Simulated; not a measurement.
**C₃H₁₂InP: a spread of methods and bases**

Aim: run C₃H₁₂InP under a spread of inputs, and see what each costs and gives.

Computed with an electronic-structure code, Gaussian basis. Level: the settings change from run to run.

## 1. The molecule

The geometry comes from an earlier relaxation with PBE0-D4 in a triple-zeta def2 set; it is a stationary point, not always the lowest conformer. In takes a core potential in def2 sets; no spin-orbit term is included.

17 atoms, charge 0, spin multiplicity 1.

Atoms are counted from 1 here; the program's logs count them from 0.

Bond lengths: C1–P2 1.818 Å, C1–H6 1.091 Å, C1–H7 1.093 Å, C1–H8 1.091 Å, P2–C3 1.818 Å, P2–C4 1.818 Å, P2–In5 2.666 Å, C3–H9 1.091 Å, C3–H10 1.091 Å, C3–H11 1.093 Å, C4–H12 1.091 Å, C4–H13 1.093 Å, C4–H14 1.091 Å, In5–H15 1.739 Å, In5–H16 1.739 Å, In5–H17 1.739 Å. Angles: P2–C1–H6 109.2°, P2–C1–H7 111.7°, P2–C1–H8 109.2°, H6–C1–H7 109.4°, H6–C1–H8 108.0°, H7–C1–H8 109.4°, C1–P2–C3 103.8°, C1–P2–C4 103.8°, C1–P2–In5 114.6°, C3–P2–C4 103.8°, C3–P2–In5 114.7°, C4–P2–In5 114.7°, P2–C3–H9 109.1°, P2–C3–H10 109.1°, P2–C3–H11 111.7°, H9–C3–H10 108.0°, H9–C3–H11 109.4°, H10–C3–H11 109.4° and more.

## 2. RPA/def2-TZVPP

Options: atoms shaken by 0.15 Å, correlated electrons set to outside_noble_gas.

The input, in.yaml:

```yaml
crystal:
  periodic: [false, false, false]
  atoms:
    - {symbol: C, position_ang: [-0.835557, 0.360212, -1.590928]}
    - {symbol: P, position_ang: [-0.015111, -0.068386, -0.059304]}
    - {symbol: C, position_ang: [1.533722, 0.473348, -0.069340]}
    - {symbol: C, position_ang: [0.100590, -1.690287, 0.336129]}
    - {symbol: In, position_ang: [-1.401776, 1.188193, 1.937899]}
    - {symbol: H, position_ang: [-0.591424, 1.580087, -1.818629]}
    - {symbol: H, position_ang: [0.241874, -0.262909, -2.555181]}
    - {symbol: H, position_ang: [-1.487046, -0.148910, -1.875300]}
    - {symbol: H, position_ang: [2.126197, 0.087027, 1.081092]}
    - {symbol: H, position_ang: [1.796767, 1.469889, -0.207126]}
    - {symbol: H, position_ang: [2.456919, 0.222545, -0.896185]}
    - {symbol: H, position_ang: [-0.870341, -2.129811, 0.251164]}
    - {symbol: H, position_ang: [0.701665, -2.195903, -0.801982]}
    - {symbol: H, position_ang: [0.603337, -2.096349, 0.663801]}
    - {symbol: H, position_ang: [-1.393822, 2.515690, 1.415991]}
    - {symbol: H, position_ang: [-2.787523, 0.312456, 1.450595]}
    - {symbol: H, position_ang: [-0.560328, 0.237896, 3.406300]}
basis:
  gaussian: {orbitals: def2-TZVPP}
hamiltonian: {xc: {name: HF}}
correlation: {method: rpa, electrons: outside_noble_gas}
```

Launch:

```bash
> dft run in.yaml --threads 4 --pin off --events-out ev --progress --plain --max-ram 11315MiB
```

The log of the run:

```text
Functional definition: HF
  name "HF"
  cite "Fock, Z. Phys. 61, 126 (1930) doi:10.1007/BF01340294"
  parent pbe
  exchange = exact_x
  correlation = 0
2187 factors; integrals over basis functions are off by at most 9.6e-4 eV
mean field evaluation 1: about -17683.6889 eV, gradient 3.9e1 eV
mean field evaluation 2: about -17684.0035 eV, gradient 4.0e1 eV
mean field evaluation 4: about -17688.8035 eV, gradient 4.3e0 eV
mean field evaluation 8: about -17688.8982 eV, gradient 3.2e-1 eV
mean field -17688.89879180 eV, -650.0550406324 hartree, gradient 6.8e-6 eV, S^2 0.000000; 0 other end points of the search recorded, 0 dependent functions left out
17 core orbitals not correlated, not the lowest: weight in the atoms' cores, before any rotation towards them, 0.722 or more for the frozen orbitals, at most 0.332 for the correlated occupied ones
reference -17688.89879180 eV, -650.0550406324 hartree; 16, 16 occupied and 320, 320 virtual orbitals, 2187 factors
Total energy: -17716.98561196 eV, -651.0872122354 hartree
```

Run time: 14 s. Hardware: 4 threads of Arm Neoverse V2, shared host; peak memory 1.4 GiB.

## 3. SPW92/def2-mTZVP

This run has unrestricted orbitals.

The input, in.yaml:

```yaml
crystal:
  periodic: [false, false, false]
  atoms:
    - {symbol: C, position_ang: [-0.603600, 0.351476, -1.706599]}
    - {symbol: P, position_ang: [0.032459, -0.024326, -0.045344]}
    - {symbol: C, position_ang: [1.768056, 0.512863, -0.112483]}
    - {symbol: C, position_ang: [0.139340, -1.839105, -0.020721]}
    - {symbol: In, position_ang: [-1.382342, 1.033388, 1.950833]}
    - {symbol: H, position_ang: [-0.622907, 1.433629, -1.846203]}
    - {symbol: H, position_ang: [0.011209, -0.103921, -2.486608]}
    - {symbol: H, position_ang: [-1.626875, -0.018277, -1.790277]}
    - {symbol: H, position_ang: [2.261183, 0.248031, 0.824209]}
    - {symbol: H, position_ang: [1.802824, 1.598510, -0.217434]}
    - {symbol: H, position_ang: [2.301736, 0.050685, -0.946330]}
    - {symbol: H, position_ang: [-0.867393, -2.257777, -0.066994]}
    - {symbol: H, position_ang: [0.729104, -2.220077, -0.857888]}
    - {symbol: H, position_ang: [0.595098, -2.158287, 0.918012]}
    - {symbol: H, position_ang: [-1.202932, 2.707593, 1.517669]}
    - {symbol: H, position_ang: [-2.901958, 0.260005, 1.611488]}
    - {symbol: H, position_ang: [-0.433002, 0.425581, 3.274659]}
basis:
  gaussian: {orbitals: def2-mTZVP}
magnetization: {spin_polarized: true, initial_magnetization: 0}
hamiltonian: {xc: {name: SPW92}}
output: {forces: true}
```

Same command.

The log of the run (excerpt; [...] marks lines left out):

```text
Functional definition: SPW92
  name "SPW92"
  cite "Dirac, Proc. Camb. Phil. Soc. 26, 376 (1930) doi:10.1017/S0305004100016108"
  cite "Slater, Phys. Rev. 81, 385 (1951) doi:10.1103/PhysRev.81.385"
  cite "Perdew & Wang, Phys. Rev. B 45, 13244 (1992) doi:10.1103/PhysRevB.45.13244"
[...]
1665 factors; their error is unknown
[...]
mean field -17694.88898930 eV, -650.2751763302 hartree, gradient 1.4e-5 eV, S^2 0.000000; 0 other end points of the search recorded, 0 dependent functions left out
[...]
reference -17694.88905737 eV, -650.2751788318 hartree; 33, 33 occupied and 118, 118 virtual orbitals, 1665 factors
Total energy: -17694.88905737 eV, -650.2751788318 hartree
Atom 0 at    -0.603600     0.351476    -1.706599 Å, force     0.158548    -0.096396     0.334469 eV/Å
Atom 1 at     0.032459    -0.024326    -0.045344 Å, force    -0.194251     0.144097     0.271685 eV/Å
[...]
Atom 7 at    -1.626875    -0.018277    -1.790277 Å, force    -0.300564    -0.090590    -0.044342 eV/Å
Atom 8 at     2.261183     0.248031     0.824209 Å, force     0.162733    -0.059262     0.267635 eV/Å
Atom 9 at     1.802824     1.598510    -0.217434 Å, force     0.035387     0.313659    -0.021735 eV/Å
Atom 10 at     2.301736     0.050685    -0.946330 Å, force     0.170733    -0.137005    -0.253638 eV/Å
Atom 11 at    -0.867393    -2.257777    -0.066994 Å, force    -0.280786    -0.142803    -0.003608 eV/Å
Atom 12 at     0.729104    -2.220077    -0.857888 Å, force     0.178772    -0.124746    -0.253048 eV/Å
Atom 13 at     0.595098    -2.158287     0.918012 Å, force     0.122029    -0.116106     0.268485 eV/Å
Atom 14 at    -1.202932     2.707593     1.517669 Å, force     0.009571    -0.015246    -0.012721 eV/Å
Atom 15 at    -2.901958     0.260005     1.611488 Å, force     0.017070    -0.004763    -0.013178 eV/Å
Atom 16 at    -0.433002     0.425581     3.274659 Å, force     0.005048    -0.004658    -0.022372 eV/Å
Dipole moment:     0.638924    -0.477930    -0.901648 e Å
```

It took 2.1 s on 4 threads of Arm Neoverse V2, shared host.

Largest force 0.383 eV/Å, dipole 5.78 D, ⟨S²⟩ 0.000.

## 4. SPW92/x2c-TZVPPall

Options: multiplicity 3, high accuracy, the search for lower states set to off.

Edit in.yaml of step 3 so:

```diff
@@ -21,5 +21,7 @@
 basis:
-  gaussian: {orbitals: def2-mTZVP}
-magnetization: {spin_polarized: true, initial_magnetization: 0}
+  gaussian: {orbitals: x2c-TZVPPall}
+magnetization: {spin_polarized: true, initial_magnetization: 2}
 hamiltonian: {xc: {name: SPW92}}
+accuracy: high
+scf: {lower_state_search: off}
 output: {forces: true}
```

The command is unchanged.

The log of the run (excerpt; [...] marks lines left out):

```text
Functional definition: SPW92
  name "SPW92"
  cite "Dirac, Proc. Camb. Phil. Soc. 26, 376 (1930) doi:10.1017/S0305004100016108"
  cite "Slater, Phys. Rev. 81, 385 (1951) doi:10.1103/PhysRev.81.385"
  cite "Perdew & Wang, Phys. Rev. B 45, 13244 (1992) doi:10.1103/PhysRevB.45.13244"
[...]
6639 factors; integrals over basis functions are off by at most 1.6e-7 eV
[...]
mean field -172420.97216811 eV, -6336.3538560455 hartree, gradient 3.0e-8 eV, S^2 2.002018; 0 other end points of the search recorded, 0 dependent functions left out
[...]
reference -172420.97217312 eV, -6336.3538562296 hartree; 48, 46 occupied and 315, 317 virtual orbitals, 6639 factors
Total energy: -172420.97217312 eV, -6336.3538562296 hartree
Relativity: scalar
Atom 0 at    -0.603600     0.351476    -1.706599 Å, force    -0.046244     0.052140     0.523687 eV/Å
[...]
Atom 9 at     1.802824     1.598510    -0.217434 Å, force    -0.061561     0.432025    -0.042249 eV/Å
Atom 10 at     2.301736     0.050685    -0.946330 Å, force     0.048294    -0.141006    -0.204907 eV/Å
Atom 11 at    -0.867393    -2.257777    -0.066994 Å, force    -0.440713    -0.140896    -0.025023 eV/Å
Atom 12 at     0.729104    -2.220077    -0.857888 Å, force     0.137417     0.067743    -0.249662 eV/Å
Atom 13 at     0.595098    -2.158287     0.918012 Å, force     0.188669    -0.060769     0.397980 eV/Å
Atom 14 at    -1.202932     2.707593     1.517669 Å, force    -0.118874     0.039938    -0.778857 eV/Å
Atom 15 at    -2.901958     0.260005     1.611488 Å, force    -0.253976     0.023812     0.141602 eV/Å
Atom 16 at    -0.433002     0.425581     3.274659 Å, force     0.147605    -0.754322    -0.167853 eV/Å
Dipole moment:     0.704279    -0.524569    -0.991751 e Å
Checks for a lower state left out: stability, starts, cluster_reference, orbital_swaps, neighbouring_geometries, increment
```

Run time: 51 s. Hardware: 4 threads of Arm Neoverse V2, shared host; peak memory 3.4 GiB.

Largest force 2.343 eV/Å, dipole 6.36 D, ⟨S²⟩ 2.002.

## 5. B3LYP5/def2-TZVPD

Set apart from the defaults: multiplicity 3, relativity set to scalar, the search for lower states set to light.

Edit in.yaml of step 4 so:

```diff
@@ -21,7 +21,5 @@
 basis:
-  gaussian: {orbitals: x2c-TZVPPall}
+  gaussian: {orbitals: def2-TZVPD}
 magnetization: {spin_polarized: true, initial_magnetization: 2}
-hamiltonian: {xc: {name: SPW92}}
-accuracy: high
-scf: {lower_state_search: off}
-output: {forces: true}
+hamiltonian: {xc: {name: B3LYP5}, pseudopotentials: {relativity: scalar}}
+scf: {lower_state_search: light}
```

Same command.

The log of the run (excerpt; [...] marks lines left out):

```text
Functional definition: B3LYP5
  name "B3LYP5"
  cite "Stephens, Devlin, Chabalowski & Frisch, J. Phys. Chem. 98, 11623 (1994) doi:10.1021/j100096a001"
  cite "Becke, Phys. Rev. A 38, 3098 (1988) doi:10.1103/PhysRevA.38.3098"
  cite "Lee, Yang & Parr, Phys. Rev. B 37, 785 (1988) doi:10.1103/PhysRevB.37.785"
  cite "Vosko, Wilk & Nusair, Can. J. Phys. 58, 1200 (1980) doi:10.1139/p80-159"
[...]
1918 factors; their error is unknown
[...]
mean field -17782.31438395 eV, -653.4880003247 hartree, gradient 2.4e-6 eV, S^2 2.012176; 19 other end points of the search recorded, 0 dependent functions left out
reference -17782.31475473 eV, -653.4880139505 hartree; 34, 32 occupied and 284, 286 virtual orbitals, 1918 factors
Total energy: -17782.31475473 eV, -653.4880139505 hartree
Relativity: scalar
```

It took 6.7 min on 4 threads of Arm Neoverse V2, shared host; peak memory 2.7 GiB.

⟨S²⟩ 2.012.

## 6. B3LYP5/def2-SVP

Set apart from the defaults: unrestricted orbitals.

Edit in.yaml of step 5 so:

```diff
@@ -21,5 +21,4 @@
 basis:
-  gaussian: {orbitals: def2-TZVPD}
-magnetization: {spin_polarized: true, initial_magnetization: 2}
-hamiltonian: {xc: {name: B3LYP5}, pseudopotentials: {relativity: scalar}}
-scf: {lower_state_search: light}
+  gaussian: {orbitals: def2-SVP}
+magnetization: {spin_polarized: true, initial_magnetization: 0}
+hamiltonian: {xc: {name: B3LYP5}}
```

The command is unchanged.

The log of the run (excerpt; [...] marks lines left out):

```text
Functional definition: B3LYP5
  name "B3LYP5"
  cite "Stephens, Devlin, Chabalowski & Frisch, J. Phys. Chem. 98, 11623 (1994) doi:10.1021/j100096a001"
  cite "Becke, Phys. Rev. A 38, 3098 (1988) doi:10.1103/PhysRevA.38.3098"
  cite "Lee, Yang & Parr, Phys. Rev. B 37, 785 (1988) doi:10.1103/PhysRevB.37.785"
  cite "Vosko, Wilk & Nusair, Can. J. Phys. 58, 1200 (1980) doi:10.1139/p80-159"
[...]
1561 factors; integrals over basis functions are off by at most 1.1e-3 eV
[...]
mean field -17759.67654676 eV, -652.6560751522 hartree, gradient 7.4e-6 eV, S^2 0.000000; 0 other end points of the search recorded, 0 dependent functions left out
reference -17759.67688116 eV, -652.6560874414 hartree; 33, 33 occupied and 113, 113 virtual orbitals, 1561 factors
Total energy: -17759.67688116 eV, -652.6560874414 hartree
```

It took 3.9 s on 4 threads of Arm Neoverse V2, shared host.

⟨S²⟩ 0.000.

(Part 1 of 2 ends here.)
